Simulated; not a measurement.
# B7I: what a guessed cell relaxes into, part 2 of 2

The task: take a trial cell of B7I to zero force and stress.

DFT PBE, scalar-relativistic, plane waves, PAW.

### 4 Final relaxation

The end of the coarse run is made exact in the group found at a tolerance of 0.06 Å and reduced to its primitive cell.

The input, input.yaml:

```yaml
crystal:
  lattice:
    - [0.0, 3.3970963912, 3.3970963912]
    - [3.3970963912, 0.0, 3.3970963912]
    - [3.3970963912, 3.3970963912, 0.0]
  atoms:
    - { symbol: B, position: [0.0, 0.0, 0.0] }
    - { symbol: B, position: [0.0, 0.5, 0.0] }
    - { symbol: B, position: [0.5, 0.0, 0.0] }
    - { symbol: B, position: [0.0, 0.5, 0.5] }
    - { symbol: B, position: [0.5, 0.0, 0.5] }
    - { symbol: B, position: [0.0, 0.0, 0.5] }
    - { symbol: B, position: [0.5, 0.5, 0.0] }
    - { symbol: I, position: [0.5, 0.5, 0.5] }
basis:
  ecutwfc: 420
kpoints:
  mp_grid: { grid: [10, 10, 10] }
hamiltonian:
  xc: pbe
scf:
  occupations: { method: gaussian, width: 0.1 }
output:
  forces: true
  stress: true
  eigenvalues: true
  write_density: true
  write_potential: true
  elf: true
  volumetric_format: npy
relax:
  adjacent_minimum: "off"
  f_tol: 0.01
  max_steps: 80
  cell: { stress_tol: 0.05 }
```

Launch:

```console
$ dft run input.yaml --threads 1 --pin off --max-ram 2560MiB --backend cpu --events-out ev --progress --plain --runs-dir out
```

Output:

```text
Warning: RAYON_NUM_THREADS=1 ignored (pool sized by the plan → 1); use --threads N
Engine: dft, x86_64-unknown-linux-gnu
Pseudopotentials: kind: paw
Pseudopotential: B, paw, valence charge 3, recommended cutoff 420 eV (normal), B.paw
Pseudopotential: I, paw, valence charge 17, recommended cutoff 420 eV (normal), I.paw
Functional definition: PBE
  parameter kappa = 0.804
  parameter beta = 0.06672455060314922
  exchange = pbe_x(kappa = kappa, mu = beta*pi^2/3)
  correlation = pbe_c(beta = beta)
Crystal: 8 atoms, lattice volume = 78.407 Å³
Basis set: ecut = 420 eV, 1471 PW (Γ), exchange–correlation on 72×72×72 points (8 copies of the dense FFT grid, shifted against one another)
Bands: 27, of which v1, the nominal top of the filled ones, is band 19 counted from 1 (18 counted from 0)
Symmetry: 48 space group operations
Space group: Fm-3m (ITA 225), of the structure as read, at distance tolerance 4.3e-5 Å
k-points: 47 of 1000
Non-local potential: B, projectors of the file, l = 0: 2, l = 1: 2, l = 2: 1
Non-local potential: I, projectors of the file, l = 0: 2, l = 1: 2, l = 2: 2, l = 3: 2
PAW form: soft (Blöchl's): semilocal exchange-correlation on the pseudo side does not see the compensation charge
PAW one-centre angular grid: B, 110 points (default); XC on 64 Gauss nodes
PAW one-centre angular grid: I, 590 points (default); XC on 64 Gauss nodes
Initial density: superposition of atomic densities (neutral atoms: chi_scale 0, normalization atom), corrected by the library's trained network
Initial wavefunctions: pseudopotential atomic-orbital guess
Functional: x = pbe(κ = 0.804, μ = 0.2195149727645171), c = pbe(β = 0.06672455060314922)
SCF iter   1: F=—  HF=-8583.022067 eV  |F-HF|=—  |Δ(HF+E_count)|=         —  Δρ=7.10e-3  dr2=4.31e-2  ethr=1.77e-3  ⟨swp⟩=5.4  Hψ=6193  notcnv=0  defer=2
preconditioner: auto → Kerker (q_TF=auto, 2.418 Å⁻¹)  [metal: Δε(μ)=0.005 eV  Ē_g=8.914 eV  σ=0.100 eV  W_gap=0.03  n_scr=14 (ndim 8)  ℏωp=22.2 eV  f_vac=0.000  D(μ)=4.27/eV (n_scr^D=50)]
SCF iter   2: F=—  HF=-8583.011309 eV  |F-HF|=—  |Δ(HF+E_count)|=   1.08e-2  Δρ=4.05e-3  dr2=1.27e-2  ethr=1.13e-4  ⟨swp⟩=1.1  Hψ=1688  notcnv=0  defer=5
SCF iter   3: F=—  HF=-8583.007226 eV  |F-HF|=—  |Δ(HF+E_count)|=   4.08e-3  Δρ=6.73e-4  dr2=4.44e-4  ethr=3.33e-5  ⟨swp⟩=2.6  Hψ=1827  notcnv=0  defer=5
SCF iter   4: F=—  HF=-8583.007053 eV  |F-HF|=—  |Δ(HF+E_count)|=   1.73e-4  Δρ=1.87e-4  dr2=3.45e-5  ethr=1.17e-6  ⟨swp⟩=2.6  Hψ=2023  notcnv=0  defer=5
SCF iter   5: F=—  HF=-8583.007048 eV  |F-HF|=—  |Δ(HF+E_count)|=   4.44e-6  Δρ=5.88e-5  dr2=2.16e-6  ethr=9.08e-8  ⟨swp⟩=2.4  Hψ=1730  notcnv=0  defer=5
SCF iter   6: F=-8583.007048 eV  HF=-8583.007048 eV  |F-HF|=9.03e-9  |Δ(HF+E_count)|=   5.97e-8  Δρ=1.14e-5  dr2=7.95e-8  ethr=2.63e-10  ⟨swp⟩=10.9  Hψ=8784  notcnv=0
SCF 1 converged in 6 iterations: F = -8583.007048 eV  dr2 = 7.95e-8
relax step   1: F+E_penalty+E_count = -8583.00704815 eV  Δ(F+E_penalty+E_count) = +0.000e0 eV  max|allowed force component| = 1.446e-28 eV/Å  Δτ_max = 0.0000 Å  P = -1.982 GPa  Ω = 78.407 Å³  (6 SCF iters, dr2 threshold 1.00e-7 eV, accepted)
Crystal: 8 atoms, lattice volume = 77.228 Å³
Basis set: ecut = 420 eV, 1459 PW (Γ), exchange–correlation on 72×72×72 points (8 copies of the dense FFT grid, shifted against one another)
Initial density: handed on by an earlier stage of this run
Initial wavefunctions: those handed on with the density
iter 1 solved again at ethr=5.04e-6 eV; its pass at ethr=3.10e-3 eV (dr2=1.91e-3 eV) is discarded
SCF iter   1: F=—  HF=-8583.017979 eV  |F-HF|=—  |Δ(HF+E_count)|=         —  Δρ=1.15e-3  dr2=1.98e-3  ethr=5.04e-6  ⟨swp⟩=1.1  Hψ=7336  notcnv=0
preconditioner: auto → Kerker (q_TF=auto, 2.424 Å⁻¹)  [metal: Δε(μ)=0.001 eV  Ē_g=9.018 eV  σ=0.100 eV  W_gap=0.01  n_scr=14 (ndim 8)  ℏωp=22.4 eV  f_vac=0.000  D(μ)=4.18/eV (n_scr^D=50)]
SCF iter   2: F=—  HF=-8583.017480 eV  |F-HF|=—  |Δ(HF+E_count)|=   4.99e-4  Δρ=6.09e-4  dr2=5.56e-4  ethr=5.04e-6  ⟨swp⟩=1.5  Hψ=1578  notcnv=0
SCF iter   3: F=—  HF=-8583.017305 eV  |F-HF|=—  |Δ(HF+E_count)|=   1.74e-4  Δρ=6.99e-5  dr2=3.59e-6  ethr=1.46e-6  ⟨swp⟩=2.1  Hψ=1851  notcnv=0
SCF iter   4: F=-8583.017306 eV  HF=-8583.017306 eV  |F-HF|=3.19e-8  |Δ(HF+E_count)|=   1.50e-7  Δρ=2.29e-5  dr2=2.78e-7  ethr=2.11e-9  ⟨swp⟩=11.5  Hψ=11162  notcnv=0
SCF 2 converged in 4 iterations: F = -8583.017306 eV  dr2 = 2.78e-7
  Residual-converged pass: ⟨swp⟩=1.0  Hψ=1460  notcnv=0  max |occ|·‖R‖ = 7.0e-9 eV (tolerance 1.0e-8 eV)  dr2=2.78e-7  dr2_onsite=7.22e-8  max |Δocc| = 9.5e-11
relax step   2: F+E_penalty+E_count = -8583.01730558 eV  Δ(F+E_penalty+E_count) = -1.026e-2 eV  max|allowed force component| = 1.156e-28 eV/Å  Δτ_max = 0.0000 Å  P = -0.450 GPa  Ω = 77.228 Å³  energy of the carried Pulay correction = +1.216e-3 eV  (4 SCF iters, dr2 threshold 8.00e-7 eV, accepted)
Crystal: 8 atoms, lattice volume = 76.888 Å³
iter 1 solved again at ethr=4.38e-7 eV; its pass at ethr=3.10e-3 eV (dr2=1.66e-4 eV) is discarded
SCF iter   1: F=—  HF=-8583.018175 eV  |F-HF|=—  |Δ(HF+E_count)|=         —  Δρ=3.36e-4  dr2=1.66e-4  ethr=4.38e-7  ⟨swp⟩=2.0  Hψ=7029  notcnv=0
preconditioner: auto → Kerker (q_TF=auto, 2.426 Å⁻¹)  [metal: Δε(μ)=0.009 eV  Ē_g=9.042 eV  σ=0.100 eV  W_gap=0.05  n_scr=14 (ndim 8)  ℏωp=22.4 eV  f_vac=0.000  D(μ)=4.15/eV (n_scr^D=50)]
SCF iter   2: F=—  HF=-8583.018135 eV  |F-HF|=—  |Δ(HF+E_count)|=   3.96e-5  Δρ=1.87e-4  dr2=5.26e-5  ethr=4.36e-7  ⟨swp⟩=1.1  Hψ=1306  notcnv=0
SCF iter   3: F=-8583.018121 eV  HF=-8583.018121 eV  |F-HF|=8.64e-8  |Δ(HF+E_count)|=   1.41e-5  Δρ=2.45e-5  dr2=3.69e-7  ethr=1.33e-9  ⟨swp⟩=9.9  Hψ=10526  notcnv=0
SCF 3 converged in 3 iterations: F = -8583.018121 eV  dr2 = 3.69e-7
relax step   3: F+E_penalty+E_count = -8583.01812106 eV  Δ(F+E_penalty+E_count) = -8.155e-4 eV  max|allowed force component| = 9.731e-30 eV/Å  Δτ_max = 0.0000 Å  P = +0.019 GPa  Ω = 76.888 Å³  energy of the carried Pulay correction = +1.571e-3 eV  (3 SCF iters, dr2 threshold 5.07e-7 eV, accepted)
Basis set: ecut = 420 eV, 1459 PW (Γ), exchange–correlation on 64×64×64 points (8 copies of the dense FFT grid, shifted against one another)
Initial wavefunctions: pseudopotential atomic-orbital guess (no wavefunctions were taken with the density)
iter 1 solved again at ethr=1.45e-7 eV; its pass at ethr=3.10e-3 eV (dr2=5.52e-5 eV) is discarded
SCF iter   1: F=—  HF=-8583.016593 eV  |F-HF|=—  |Δ(HF+E_count)|=         —  Δρ=4.03e-5  dr2=4.79e-7  ethr=1.45e-7  ⟨swp⟩=2.6  Hψ=8898  notcnv=0
preconditioner: auto → Kerker (q_TF=auto, 2.426 Å⁻¹)  [metal: Δε(μ)=0.009 eV  Ē_g=9.043 eV  σ=0.100 eV  W_gap=0.05  n_scr=14 (ndim 8)  ℏωp=22.4 eV  f_vac=0.000  D(μ)=4.15/eV (n_scr^D=50)]
SCF iter   2: F=—  HF=-8583.016623 eV  |F-HF|=—  |Δ(HF+E_count)|=   3.08e-5  Δρ=2.19e-5  dr2=1.25e-7  ethr=1.26e-9  ⟨swp⟩=2.6  Hψ=2285  notcnv=0
SCF iter   3: F=—  HF=-8583.016624 eV  |F-HF|=—  |Δ(HF+E_count)|=   1.99e-7  Δρ=3.11e-6  dr2=3.99e-9  ethr=3.29e-10  ⟨swp⟩=2.0  Hψ=1940  notcnv=0
SCF iter   4: F=—  HF=-8583.016624 eV  |F-HF|=—  |Δ(HF+E_count)|=   1.41e-9  Δρ=5.93e-7  dr2=1.96e-10  ethr=1.05e-11  ⟨swp⟩=2.1  Hψ=2134  notcnv=0
SCF iter   5: F=-8583.016624 eV  HF=-8583.016624 eV  |F-HF|=7.28e-12  |Δ(HF+E_count)|=  4.00e-11  Δρ=1.34e-7  dr2=9.22e-12  ethr=1.00e-12  ⟨swp⟩=7.3  Hψ=6229  notcnv=0
SCF 4 converged in 5 iterations: F = -8583.016624 eV  dr2 = 9.22e-12
relax step   4: F+E_penalty+E_count = -8583.01662360 eV  Δ(F+E_penalty+E_count) = +1.497e-3 eV  max|allowed force component| = 3.094e-29 eV/Å  Δτ_max = 0.0000 Å  P = +0.005 GPa  Ω = 76.888 Å³  stress off target by 5.20e-3 GPa  SCF on the basis re-selected at this cell (its energy is not comparable with the rows above)  (5 SCF iters)
basis re-selected at this cell: Δ(F+E_penalty+E_count) = +1.497e-3 eV, ΔP = -0.014 GPa vs the last step (what re-selecting the basis moved, of the pressure what is left beyond the Pulay correction that the steps carried, after the strain that the cell walked since its last selection, with what the two solves' SCF thresholds leave and, on support functions, any second-order correction that the steps lacked; it is no measure of the basis error at this ecutwfc). The dense FFT grid was sized anew with the basis: this SCF ran on 32×32×32 points, the steps before it on 36×36×36, so part of this shift can come from that change (see relax.cell in the input reference). This SCF's stress stands 5.20e-3 GPa from its target on what of the cell is left free (relax.cell.stress_tol is 5.00e-2 GPa) and its largest allowed force component is 3.09e-29 eV/Å (relax.f_tol is 1.00e-2 eV/Å): within both
SCF converged after 5 iterations
Free energy (F): -8583.016624 eV
Harris-Foulkes:  -8583.016624 eV  (|F-HF|=7.28e-12)
Internal energy: -8582.995877 eV  (E = F + TS)
E sigma→0 (E₀):  -8583.006250 eV
Entropy (-TS):   -0.020747 eV (-2.593 meV/atom)
Fermi energy:    12.181936 eV
--- Per-component energies (eV) ---
  E_band       = -208.901600
  E_kinetic    = 482.525987
  E_local      = -1873.574022  (includes V_loc(G=0)·N_el)
  E_nonlocal   = 0.965438
  E_hartree    = 996.119699
  E_xc         = -343.391938
  E_vxc        = -383.650618  (∫ρ·V_xc dr)
  E_paw        = -5361.334145  (= ΣΔE_a)
  E_vpaw       = -427.407997  (= ΣTr[D̂ρ^β])
  E_aug_tail   = 0.000056  (compensation charges beyond the density's cutoff)
  E_ewald      = -2484.306952
  E_smearing   = -0.020747  (= −TS)
  E_closure    = 0.000000  (closes the sum)
  Σ components = -8583.016624   (vs F -8583.016624, Δ=0.00e0)
--- Forces (eV/Å), atoms counted from 1 ---
  atom   1  B      0.00000000    -0.00000000     0.00000000
  atom   2  B      0.00000000    -0.00000000     0.00000000
  atom   3  B      0.00000000    -0.00000000    -0.00000000
  atom   4  B      0.00000000    -0.00000000     0.00000000
  atom   5  B      0.00000000    -0.00000000    -0.00000000
  atom   6  B      0.00000000    -0.00000000    -0.00000000
  atom   7  B      0.00000000    -0.00000000     0.00000000
  atom   8  I      0.00000000    -0.00000000     0.00000000
  max |Σ_I F_I| component: 3.86e-29 eV/Å
--- Stress (GPa, compression-positive) ---
        0.005200       0.000000      -0.000000
        0.000000       0.005200       0.000000
       -0.000000       0.000000       0.005200
  P = ⅓ Tr σ = 0.0052 GPa (0.052 kbar)
--- Band table (eV; the first three rows and the last of 47) ---
  k-point 0: bands = ["-36.1203", "-36.1203", "-36.1177", "-36.1177", "-36.1177", "-6.2413", "2.4092", "2.6280", "2.6280", "2.6280", "5.5477", "6.0401", "6.0401", "6.0401", "6.8557", "6.8557", "6.8557", "9.5375", "9.5375", "9.6890", "14.9717", "14.9717", "14.9717", "15.8463", "15.8463", "15.8463", "19.7870"]
  k-point 1: bands = ["-36.1203", "-36.1203", "-36.1177", "-36.1177", "-36.1177", "-6.1932", "1.4834", "2.5956", "2.5956", "3.4087", "5.0466", "6.0742", "6.0742", "6.4033", "6.7432", "6.7432", "7.2386", "9.9460", "9.9460", "10.1066", "14.6286", "14.6286", "15.0382", "15.2924", "15.8232", "15.8232", "19.6165"]
  k-point 2: bands = ["-36.1203", "-36.1203", "-36.1178", "-36.1177", "-36.1177", "-6.0589", "0.4986", "2.5211", "2.5211", "3.5638", "5.3408", "5.8327", "5.8327", "6.0330", "6.9842", "6.9842", "8.6963", "10.9073", "10.9073", "11.1030", "13.6308", "13.6308", "13.9927", "15.2313", "15.9858", "15.9858", "18.9906"]
  k-point 46: bands = ["-36.1204", "-36.1204", "-36.1179", "-36.1179", "-36.1178", "-5.4141", "-0.2698", "0.2502", "0.5068", "4.0250", "4.9835", "5.9366", "6.5169", "9.2784", "9.7874", "9.8780", "11.1075", "11.1376", "12.1978", "12.2890", "12.6081", "14.1091", "14.3775", "15.1795", "15.4771", "15.5842", "15.7404"]
--- Relaxed structure (3 steps of the walk, 3 accepted, 1 SCFs on fresh bases) ---
  F+E_penalty+E_count = -8583.01662360 eV   max|allowed force component| = 3.094e-29 eV/Å   (the final SCF, on the basis selected at the relaxed cell)
  cell:  # Å, volume = 76.8882 Å³
    - [-7.643058049343385e-35, 3.3750214827796934, 3.3750214827796934]
    - [3.3750214827796934, 2.4203017156254052e-34, 3.3750214827796934]
    - [3.3750214827796934, 3.3750214827796934, -4.967987732073201e-34]
  atoms:
    - { symbol: B, position: [1.8705874064739875e-34, -2.065471019461221e-34, -1.1176279926595535e-34] }
    - { symbol: B, position: [0.0, 0.5, 0.0] }
    - { symbol: B, position: [0.5, 0.0, 0.0] }
    - { symbol: B, position: [0.0, 0.5, 0.5] }
    - { symbol: B, position: [0.5, 0.0, 0.5] }
    - { symbol: B, position: [-7.016611165570205e-35, -7.016611165570205e-35, 0.5] }
    - { symbol: B, position: [0.5, 0.5, 0.0] }
    - { symbol: I, position: [0.5, 0.5, 0.5] }
```

It took 16 s on 1 thread of Intel Xeon Platinum 8488C (Sapphire Rapids), shared host; peak memory 0.47 GiB.

Relaxation path:

```csv
step,energy from step 1 (eV/cell),largest force component (eV/Å),pressure (GPa),volume (Å³)
1,0.0000,0.0000,-1.98,78.41
2,-0.0103,0.0000,-0.45,77.23
3,-0.0111,0.0000,0.02,76.89
4,-0.0096,0.0000,0.01,76.89
```

Step 1 is the start. Step 4 repeats the geometry before it on a plane-wave basis chosen anew for that cell, so its energy need not be comparable with the rows above.

Lengths and angles in the start's conventional setting:

|  | before | after | change |
| --- | --- | --- | --- |
| a (Å) | 6.794 | 6.750 | -0.6 % |
| b (Å) | 6.794 | 6.750 | -0.6 % |
| c (Å) | 6.794 | 6.750 | -0.6 % |
| volume (Å³/atom) | 9.80 | 9.61 | -1.9 % |
| shortest distance (Å) | 2.402 | 2.387 | -0.6 % |
| space group (0.01 Å) | Fm-3m | Fm-3m | same |

Forces and stress were held to the start's 48 operations: a distortion of lower symmetry was not tested.

Axes a, b and c in the maps are those of this run's conventional cell (a, b, c = 6.750, 6.750, 6.750 Å).

Density in a lattice plane of the grid's cell (edges 6.75 and 6.75 Å, at 0.000 of the third edge), which holds B and I.

Values in e/Å³, 12 rows by 12 columns:
```
 0.51  0.40  0.25  0.26  0.43  1.30  5.11  1.33  0.43  0.26  0.25  0.40
 0.22  0.25  0.42  0.57  0.52  0.43  0.47  0.43  0.52  0.57  0.42  0.25
 0.17  0.26  0.57  0.33  0.57  0.26  0.17  0.26  0.57  0.33  0.57  0.26
 0.47  0.43  0.52  0.57  0.42  0.25  0.22  0.25  0.42  0.57  0.52  0.43
 5.11  1.30  0.43  0.26  0.25  0.40  0.51  0.40  0.25  0.26  0.43  1.33
19.06  5.11  0.47  0.17  0.22  0.51  0.24  0.51  0.22  0.17  0.47  5.11
 5.11  1.33  0.43  0.26  0.25  0.40  0.51  0.40  0.25  0.26  0.43  1.30
 0.47  0.43  0.52  0.57  0.42  0.25  0.22  0.25  0.42  0.57  0.52  0.43
 0.17  0.26  0.57  0.33  0.57  0.26  0.17  0.26  0.57  0.33  0.57  0.26
 0.22  0.25  0.42  0.57  0.52  0.43  0.47  0.43  0.52  0.57  0.42  0.25
 0.51  0.40  0.25  0.26  0.43  1.33  5.11  1.30  0.43  0.26  0.25  0.40
 0.24  0.51  0.22  0.17  0.47  5.11 19.06  5.11  0.47  0.17  0.22  0.51
```
Columns run along the first of these edges and rows up along the second, over one cell in 12 and 12 even steps from the bottom left corner. Atoms in the plane (fractional): B at (0.00, 0.00), B at (0.50, 0.50), B at (0.25, 0.25), B at (0.75, 0.75), B at (0.25, 0.75), B at (0.75, 0.25), I at (0.00, 0.50), I at (0.50, 1.00).

ELF in the same plane.

Ten even steps from '0' (0.01) to '9' (0.81):
```
247742224663336642224774
777655555666666655555677
555678787655555678787655
124774248743234785247742
113761016731113761016731
234784247742124774258743
555678787655555678787655
666655555677777655555666
336642224774247742224663
935642113761016731124653
336642224774247742224663
666655555677777655555666
555678787655555678787655
234785247742124774248743
113761016731113761016731
124774258743234784247742
555678787655555678787655
777655555666666655555677
247742224663336642224774
016731124653935642113761
```
Columns run along the first of these edges and rows up along the second, over one cell in 24 and 20 even steps from the bottom left corner. Atoms in the plane (fractional): B at (0.00, 0.00), B at (0.50, 0.50), B at (0.25, 0.25), B at (0.75, 0.75), B at (0.25, 0.75), B at (0.75, 0.25), I at (0.00, 0.50), I at (0.50, 1.00).

Both are smooth fields of the valence electrons: close to the nuclei they are not physical.

Outside the cores ELF peaks at 0.71 in the shell around B, 0.7 Å from B; 0.55 in the shell around I, 0.8 Å from I.

### 5 Outcome

The summary covers parts 1 to 2. Changes of volume or cell count from the first structure of part 1.

| quantity | value |
| --- | --- |
| symmetry at the end (tolerance 0.05 Å) | space group Fm-3m (No. 225) |
| conventional cell | a = 6.750 Å, b = 6.750 Å, c = 6.750 Å, α = 90.00°, β = 90.00°, γ = 90.00° |
| volume | 9.61 Å³/atom |
| energy over the elements | +2.66 eV/atom |
| gap on the mesh | none (metal) |

In words: The space group Fm-3m (No. 225) is kept, and the volume per atom shrinks by 18.7 % from the first guess. With a positive formation energy it can't be a ground state. No finished test with a distortion of lower symmetry is shown, so the end may be a saddle point. The runs treat I without spin-orbit coupling. The final runs have no spin polarisation, so a magnetic state may lie lower.
